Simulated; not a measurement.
# C on AlNi (110)

Aim: for AlNi, cut and relax a (110) slab, then compare the adsorption sites of C.

Program: an electronic-structure code. Level of theory: DFT PBEsol, scalar-relativistic, plane waves, PAW. These are calculated values, not measurements.

5 further runs of the same task are left out: 4 that didn't finish, 1 set aside as unsound or not needed.

### Step 1. The starting structure

It takes space group Pm-3m (No. 221, cubic). Conventional cell: a = 2.862 Å, b = 2.862 Å, c = 2.862 Å, α = 90.00°, β = 90.00°, γ = 90.00°. Around Al (site symmetry m-3m) lie 8 Ni at 2.48 Å. Ni (site symmetry m-3m) has 8 Al at 2.48 Å as nearest neighbours.

Structure file:

```cif
data_structure
_symmetry_space_group_name_H-M 'P 1'
_symmetry_Int_Tables_number 1
_cell_length_a 2.8622
_cell_length_b 2.8622
_cell_length_c 2.8622
_cell_angle_alpha 90.000
_cell_angle_beta 90.000
_cell_angle_gamma 90.000
_cell_volume 23.45
loop_
_atom_site_label
_atom_site_type_symbol
_atom_site_fract_x
_atom_site_fract_y
_atom_site_fract_z
_atom_site_occupancy
Al1 Al 0.00000 0.00000 0.00000 1
Ni1 Ni 0.50000 0.50000 0.50000 1
```

It is the result of an earlier relaxation at this level (volume 11.72 Å³/atom; gap on the mesh: none (metal)).

### Step 2. Cutting the slab

Planes are indexed in the bulk's conventional cell (Pm-3m (No. 221)), a = 2.862 Å, b = 2.862 Å, c = 2.862 Å, α = 90.00°, β = 90.00°, γ = 90.00°.

A (110) slab, 6.1 Å thick as cut, with 17 Å of vacuum; its outer planes are AlNi (top) and AlNi (bottom).

The slab as cut. Its planes from the bottom up:

| plane | atoms per cell | height over the lowest (Å) |
| --- | --- | --- |
| 1 | AlNi | 0.00 |
| 2 | AlNi | 2.02 |
| 3 | AlNi | 4.05 |
| 4 | AlNi | 6.07 |

### Step 3. Relaxing the clean slab

input.yaml reads:

```yaml
crystal:
  lattice:
    - [2.862165552, 0.0, 0.0]
    - [0.0, 4.0477133414, 0.0]
    - [0.0, 0.0, 23.0715700121]
  atoms:
    - { symbol: Al, position: [0.0, 0.5, 0.368418794] }
    - { symbol: Ni, position: [0.5, 0.0, 0.368418794] }
    - { symbol: Al, position: [0.0, 0.0, 0.456139598] }
    - { symbol: Ni, position: [0.5, 0.5, 0.456139598] }
    - { symbol: Al, position: [0.0, 0.5, 0.543860402] }
    - { symbol: Ni, position: [0.5, 0.0, 0.543860402] }
    - { symbol: Al, position: [0.0, 0.0, 0.631581206] }
    - { symbol: Ni, position: [0.5, 0.5, 0.631581206] }
basis:
  ecutwfc: 420
kpoints:
  mp_grid: { grid: [10, 7, 1] }
hamiltonian:
  xc: pbesol
scf:
  occupations: { method: gaussian, width: 0.1 }
output:
  forces: true
  eigenvalues: true
  write_density: true
  write_potential: true
  elf: true
  volumetric_format: npy
relax:
  adjacent_minimum: "off"
  f_tol: 0.03
  max_steps: 70
  constraints: [{ sites: [0, 1, 2, 3] }]
efield:
  axis: 3
  dipole_correction: true
  ramp_width: 0.04
```

Command:

```bash
> dft run input.yaml --threads 2 --pin off --max-ram 5120MiB --backend cpu --events-out ev --progress --plain --runs-dir out
```

Log:

```text
Warning: RAYON_NUM_THREADS=2 ignored (pool sized by the plan → 2); use --threads N
Engine: dft, aarch64-unknown-linux-gnu
Pseudopotentials: kind: paw
Pseudopotential: Al, paw, valence charge 3, recommended cutoff 420 eV (normal), Al.paw
Pseudopotential: Ni, paw, valence charge 18, recommended cutoff 420 eV (normal), Ni.paw
Functional definition: PBEsol
  exchange = pbesol_x
  correlation = pbesol_c
Crystal: 8 atoms, lattice volume = 267.289 Å³
Basis set: ecut = 420 eV, 5241 PW (Γ), exchange–correlation on 40×60×320 points (8 copies of the dense FFT grid, shifted against one another)
Bands: 51, of which v1, the nominal top of the filled ones, is band 42 counted from 1 (41 counted from 0)
Symmetry: 4 space group operations
k-points: 24 of 70
Non-local potential: Al, projectors of the file, l = 0: 2, l = 1: 2, l = 2: 1
Non-local potential: Ni, projectors of the file, l = 0: 3, l = 1: 2, l = 2: 3, l = 3: 1
PAW form: soft (Blöchl's): semilocal exchange-correlation on the pseudo side does not see the compensation charge
PAW frozen core: Al, regenerated for the run's functional, and the local potential with it (the file was generated under x = pbe(κ = 0.804, μ = 0.2195149727645171), c = pbe(β = 0.06672455060314922))
PAW frozen core: Ni, regenerated for the run's functional, and the local potential with it (the file was generated under x = pbe(κ = 0.804, μ = 0.2195149727645171), c = pbe(β = 0.06672455060314922))
PAW one-centre angular grid: Al, 110 points (default); XC on 64 Gauss nodes
PAW one-centre angular grid: Ni, 590 points (default); XC on 64 Gauss nodes
Initial density: superposition of atomic densities (neutral atoms: chi_scale 0, normalization atom), corrected by the library's trained network
Initial wavefunctions: pseudopotential atomic-orbital guess
Functional: x = pbesol(κ = 0.804, μ = 0.12345679012345678), c = pbesol(β = 0.046)
SCF iter   1: F=—  HF=-25320.734527 eV  |F-HF|=—  |Δ(HF+E_count)|=         —  Δρ=1.32e-2  dr2=3.54e-1  ethr=1.77e-3  p=0.000 e·Å  D=9.37e-14 V/Å  ΔV_dip=-0.00 eV  dr2_dipole=1.07e-7  V_vac-E_F(+/−)=4.90/4.90 eV  ⟨swp⟩=10.8  Hψ=6063  notcnv=0  defer=12
efield: sawtooth ramp at fractional position 0.9800 (placed from the atoms, in the widest stretch of the axis that holds none; the zero of the levels goes with the place), width 0.0400; the density the first Hamiltonian is built on has a dipole p = 0.000 e·Å; the dipole correction subtracts the counter field D = 9.37e-14 V/Å, which shifts the + side's vacuum level by -0.00 eV against the − side's; the planar-averaged density in the ramp window peaks in size at 2.0e-5 e/Å³
preconditioner: auto → LDOS  [metal: Δε(μ)=0.051 eV  Ē_g=5.970 eV  σ=0.100 eV  W_gap=0.28  n_scr=44 (ndim 8)  ℏωp=16.4 eV  f_vac=0.571  D(μ)=6.34/eV (n_scr^D=36)  β→1.0]
SCF iter   2: F=—  HF=-25320.767450 eV  |F-HF|=—  |Δ(HF+E_count)|=   3.29e-2  Δρ=1.75e-2  dr2=4.53e-1  ethr=4.21e-4  p=-0.000 e·Å  D=-5.52e-5 V/Å  ΔV_dip=0.00 eV  dr2_dipole=4.73e-6  V_vac-E_F(+/−)=4.94/4.94 eV  ⟨swp⟩=2.9  Hψ=2381  notcnv=0  defer=73
SCF iter   3: F=—  HF=-25320.706773 eV  |F-HF|=—  |Δ(HF+E_count)|=   6.07e-2  Δρ=4.28e-3  dr2=2.64e-2  ethr=4.21e-4  p=-0.000 e·Å  D=-3.70e-5 V/Å  ΔV_dip=0.00 eV  dr2_dipole=7.54e-7  V_vac-E_F(+/−)=4.92/4.92 eV  ⟨swp⟩=2.0  Hψ=1766  notcnv=0  defer=73
SCF iter   4: F=—  HF=-25320.702605 eV  |F-HF|=—  |Δ(HF+E_count)|=   4.17e-3  Δρ=6.02e-4  dr2=1.03e-3  ethr=3.14e-5  p=-0.000 e·Å  D=-3.90e-6 V/Å  ΔV_dip=0.00 eV  dr2_dipole=8.01e-8  V_vac-E_F(+/−)=4.93/4.93 eV  ⟨swp⟩=2.9  Hψ=2582  notcnv=0  defer=73
SCF iter   5: F=—  HF=-25320.702614 eV  |F-HF|=—  |Δ(HF+E_count)|=   8.54e-6  Δρ=5.69e-4  dr2=6.06e-4  ethr=1.23e-6  p=-0.000 e·Å  D=-1.59e-5 V/Å  ΔV_dip=0.00 eV  dr2_dipole=2.87e-9  V_vac-E_F(+/−)=4.95/4.95 eV  ⟨swp⟩=2.1  Hψ=2190  notcnv=0  defer=73
SCF iter   6: F=—  HF=-25320.702576 eV  |F-HF|=—  |Δ(HF+E_count)|=   3.84e-5  Δρ=1.43e-4  dr2=3.89e-5  ethr=7.21e-7  p=-0.000 e·Å  D=-6.81e-6 V/Å  ΔV_dip=0.00 eV  dr2_dipole=1.11e-9  V_vac-E_F(+/−)=4.95/4.95 eV  ⟨swp⟩=2.2  Hψ=1566  notcnv=0  defer=73
SCF iter   7: F=—  HF=-25320.702578 eV  |F-HF|=—  |Δ(HF+E_count)|=   2.43e-6  Δρ=1.05e-4  dr2=2.48e-5  ethr=2.68e-8  p=-0.000 e·Å  D=-2.09e-6 V/Å  ΔV_dip=0.00 eV  dr2_dipole=5.58e-9  V_vac-E_F(+/−)=4.95/4.95 eV  ⟨swp⟩=24.2  Hψ=14565  notcnv=0
SCF iter   8: F=-25320.702575 eV  HF=-25320.702576 eV  |F-HF|=1.69e-6  |Δ(HF+E_count)|=   1.59e-6  Δρ=4.05e-5  dr2=3.93e-6  ethr=2.68e-8  p=-0.000 e·Å  D=-2.68e-6 V/Å  ΔV_dip=0.00 eV  dr2_dipole=7.69e-9  V_vac-E_F(+/−)=4.95/4.95 eV  ⟨swp⟩=14.3  Hψ=12457  notcnv=0
SCF 1 converged in 8 iterations: F = -25320.702575 eV  dr2 = 3.93e-6
relax step   1: F+E_penalty+E_count = -25320.70257477 eV  Δ(F+E_penalty+E_count) = +0.000e0 eV  max|allowed force component| = 7.216e-1 eV/Å  Δτ_max = 0.0000 Å  (8 SCF iters, dr2 threshold 2.25e-5 eV, accepted)
[... 12 lines left out ...]
relax step   2: F+E_penalty+E_count = -25320.74614415 eV  Δ(F+E_penalty+E_count) = -4.357e-2 eV  max|allowed force component| = 4.451e-1 eV/Å  Δτ_max = 0.0561 Å  (6 SCF iters, dr2 threshold 3.25e-5 eV, accepted)
[... 10 lines left out ...]
relax step   3: F+E_penalty+E_count = -25320.77005379 eV  Δ(F+E_penalty+E_count) = -2.391e-2 eV  max|allowed force component| = 8.771e-2 eV/Å  Δτ_max = 0.0829 Å  (7 SCF iters, dr2 threshold 1.24e-5 eV, accepted)
[... 16 lines left out ...]
relax step   4: F+E_penalty+E_count = -25320.77063366 eV  Δ(F+E_penalty+E_count) = -5.799e-4 eV  max|allowed force component| = 3.223e-2 eV/Å  Δτ_max = 0.0164 Å  (10 SCF iters, accepted)
[... 10 lines left out ...]
relax step   5: F+E_penalty+E_count = -25320.77070894 eV  Δ(F+E_penalty+E_count) = -7.527e-5 eV  max|allowed force component| = 3.786e-3 eV/Å  Δτ_max = 0.0038 Å  (7 SCF iters, accepted)
WARN: The output density's exchange-correlation potential varies sharply where the density is thin. Do not read a vacuum level from v_tot or v_xc, or from such a field of the output density. On a cell that repeats whose density bears no net charge and no dipole along the vacuum's axis use v_es (v_loc + v_h of the components); under efield.dipole_correction with no amplitude use v_es + v_field, which holds any external_charges[].barrier, or the levels of the report's work_function block, which leave it out; under a non-zero efield.amplitude the vacuum is tilted and has no level; on a cell that repeats and bears such a dipole with no correction it is tilted too, and efield.dipole_correction with no amplitude gives each side of its ramp a level where efield: is served; in a cell that repeats whose density bears a net charge (total_charge, or a fill off its count) it is curved and has none; of a slab under crystal.periodic whose density bears no net charge use v_es, which has a level on each side, short of where the two are joined; of another it falls or rises all the way out and has none; of a slab beside external_charges read slab_vacuum_level instead, which it has where they leave it neutral. The grid or the basis barely resolves most such structure, and the values can differ between equally converged runs; as a rule a tighter scf.convergence.dr2_threshold does not remove it. Where the density itself ripples (under the LDA too) a higher basis.ecutwfc lessens it. The files hold the spikes' plane waves up to the density's cutoff. Files: v_tot_of_output_density and the like, and their columns of v_z.tsv (output.write_potential); v_xc_of_output_density and the like, and their columns of v_comp_z.tsv (output.write_potential_components). Measured: with its Gaussian average of σ = 0.25 Å subtracted twice, the exchange-correlation potential is over 0.1 eV at 1 of the grid points where the equally averaged density (valence and model cores) is under 1e-3 e/Å³, and 0.101 eV at the most among them, at an averaged density of 5.0e-9 e/Å³. The input density's (outcome.potential() and, of a run that writes arrays, v_tot and v_xc) is over 0.1 eV, so measured, at 87 points of its own thin density, 0.128 eV at the most. See output.write_potential in the manual, Limitations
SCF converged after 7 iterations
Free energy (F): -25320.770709 eV
Harris-Foulkes:  -25320.770709 eV  (|F-HF|=1.28e-8)
Internal energy: -25320.737958 eV  (E = F + TS)
E sigma→0 (E₀):  -25320.754334 eV
Entropy (-TS):   -0.032750 eV (-4.094 meV/atom)
Fermi energy:    1.845297 eV
Dipole field:    D = 0.006591 V/Å  (p = 0.009735 e·Å, saw-weighted, corrected)
Work function:   Φ+ = 4.7988 eV   Φ− = 4.9509 eV
Levels:          The Fermi level and band energies are counted from a zero that moves with the ramp; work functions are not
--- Per-component energies (eV) ---
  E_band       = -2339.887610
  E_kinetic    = 1238.786903
  E_local      = -110499.545560  (includes V_loc(G=0)·N_el)
  E_nonlocal   = 2597.281160
  E_hartree    = 53506.906547
  E_xc         = -497.390072
  E_vxc        = -556.302546  (∫ρ·V_xc dr)
  E_paw        = -8212.364930  (= ΣΔE_a)
  E_vpaw       = -2133.957796  (= ΣTr[D̂ρ^β])
  E_aug_tail   = 0.001759  (compensation charges beyond the density's cutoff)
  E_efield     = 0.000032  (sawtooth field / dipole correction)
  E_vefield    = 0.017164  (∫n·V_field dr)
  E_ewald      = 36544.720492
  E_core_change = 0.865711  (= ΣΔE_core)
  E_smearing   = -0.032750  (= −TS)
  E_closure    = 0.000000  (closes the sum)
  Σ components = -25320.770709   (vs F -25320.770709, Δ=0.00e0)
--- Forces (eV/Å), atoms counted from 1 ---
  atom   1  Al     0.00000000    -0.00000000    -0.51929055
  atom   2  Ni     0.00000000     0.00000000     0.73040822
  atom   3  Al     0.00000000    -0.00000000    -0.50959262
  atom   4  Ni     0.00000000     0.00000000     0.30035072
  atom   5  Al     0.00000000     0.00000000     0.00203675
  atom   6  Ni     0.00000000    -0.00000000    -0.00378587
  atom   7  Al     0.00000000     0.00000000     0.00097129
  atom   8  Ni     0.00000000    -0.00000000    -0.00106827
  max |Σ_I F_I| component: 2.97e-5 eV/Å
--- Band table (eV; the first three rows and the last of 24) ---
  k-point 0: bands = ["-101.2155", "-101.1917", "-100.8694", "-100.7646", "-61.7923", "-61.7728", "-61.7655", "-61.7551", "-61.7386", "-61.7323", "-61.5335", "-61.4425", "-61.3845", "-61.3485", "-61.2914", "-61.2184", "-8.9167", "-7.4400", "-5.4611", "-3.7149", "-1.8583", "-1.5856", "-1.4615", "-1.2269", "-1.2092", "-1.0846", "-0.8839", "-0.2517", "-0.2085", "-0.2063", "-0.1848", "0.0422", "0.0739", "0.0820", "0.3629", "0.3976", "0.4597", "0.5321", "0.5618", "0.5999", "0.7029", "0.8230", "2.1036", "3.9312", "4.0088", "4.6815", "5.2948", "5.7559", "6.1291", "6.1516", "6.9878"]
[... 3 lines left out ...]
--- Relaxed structure (5 steps of the walk, 5 accepted, 0 SCFs on fresh bases) ---
  F+E_penalty+E_count = -25320.77070894 eV   max|allowed force component| = 3.786e-3 eV/Å
  atoms:
    - { symbol: Al, position: [0.0, 0.49999999999999994, 0.36841879400000005] }
    - { symbol: Ni, position: [0.5, 0.0, 0.36841879400000005] }
    - { symbol: Al, position: [0.0, 0.0, 0.456139598] }
    - { symbol: Ni, position: [0.5, 0.49999999999999994, 0.456139598] }
    - { symbol: Al, position: [0.0, 0.49999999999999994, 0.5436766410992729] }
    - { symbol: Ni, position: [0.5, -4.2317059989265943e-19, 0.5425229818808771] }
    - { symbol: Al, position: [0.0, 8.82186558499367e-19, 0.6343693345998036] }
    - { symbol: Ni, position: [0.5, 0.49999999999999994, 0.6262368632867924] }
```

Wall time 2 min (2 threads of Arm Neoverse V1, shared host); peak memory 0.62 GiB.

Step by step:

```
step  energy from step 1 (eV/cell)  largest force component (eV/Å)
   1                        0.0000                          0.7216
   2                       -0.0436                          0.4451
   3                       -0.0675                          0.0877
   4                       -0.0681                          0.0322
   5                       -0.0681                          0.0038
```

Step 1 is the start.

The cell repeats along c, and a dipole correction in the vacuum removes the field between the copies.

Atoms 1, 2, 3, 4, counted from 1, stay fixed.

This gives work function 4.80 eV (top face), 4.95 eV (bottom face); dipole along +c 0.010 e·Å per cell.

Plane-averaged electrostatic potential energy of an electron across the slab, counted from the Fermi level:

(z (Å), V (eV)): (2.60, 4.95), (2.88, 4.95), (3.46, 4.95), (3.75, 4.95), (4.04, 4.95), (4.33, 4.95), (4.90, 4.95), (5.19, 4.94), (5.48, 4.93), (5.77, 4.90), (6.34, 4.74), (6.63, 4.50), (6.92, 3.99), (7.21, 2.96), (7.79, -3.74), (8.08, -9.77), (8.36, -13.36), (8.94, -9.64), (9.23, -4.20), (9.52, -1.67), (9.81, -4.54), (10.38, -13.68), (10.67, -13.66), (10.96, -10.07), (11.25, -4.59), (11.82, -4.98), (12.11, -10.52), (12.40, -13.81), (12.69, -13.42), (13.27, -4.13), (13.55, -1.79), (13.84, -5.35), (14.13, -11.12), (14.71, -12.39), (15.00, -8.10), (15.28, -2.97), (15.86, 2.83), (16.15, 3.84), (16.44, 4.34), (16.73, 4.58), (17.30, 4.75), (17.59, 4.78), (17.88, 4.79), (18.17, 4.79), (18.75, 4.80), (19.03, 4.80), (19.32, 4.80), (19.61, 4.80), (20.19, 4.80), (20.48, 4.80)

Density in a lattice plane of the grid's cell (edges 2.86 and 23.07 Å, at 0.000 of the third edge), which holds Ni and Al.

Ten even steps from '0' (-0.01 e/Å³) to '9' (40.64 e/Å³):
```
000000
000000
000000
000000
000000
000000
000000
000000
001910
000000
000000
000000
000300
000000
000000
000000
000000
000000
000000
000000
```
Columns run along the first of these edges and rows up along the second, over one cell in 6 and 20 even steps from the bottom left corner. Atoms in the plane (fractional): Ni at (0.50, 0.37), Al at (0.00, 0.46), Ni at (0.50, 0.54), Al at (0.00, 0.63).

ELF in the same plane.

Ten even steps from ' ' (0.00) to '@' (0.63):
```
            
            
            
            
            
##**++==++**
..::@@@@@@::
==****++****
++::++@@++::
%%##==--==##
..  ######  
##++--==--++
**::==**==::
--::......::
            
            
            
            
            
            
```
Columns run along the first of these edges and rows up along the second, over one cell in 6 and 20 even steps from the bottom left corner. Atoms in the plane (fractional): Ni at (0.50, 0.37), Al at (0.00, 0.46), Ni at (0.50, 0.54), Al at (0.00, 0.63).

Both are smooth fields of the valence electrons: close to the nuclei they are not physical.

The highest ELF values outside the cores: 0.73 beside Al, off the lines to its neighbours, 1.1 Å from Al; 0.52 in the shell around Al, 1.0 Å from Al; 0.52 on the Al–Ni line, 1.0 Å from Al.

[end of part 1 of 4]
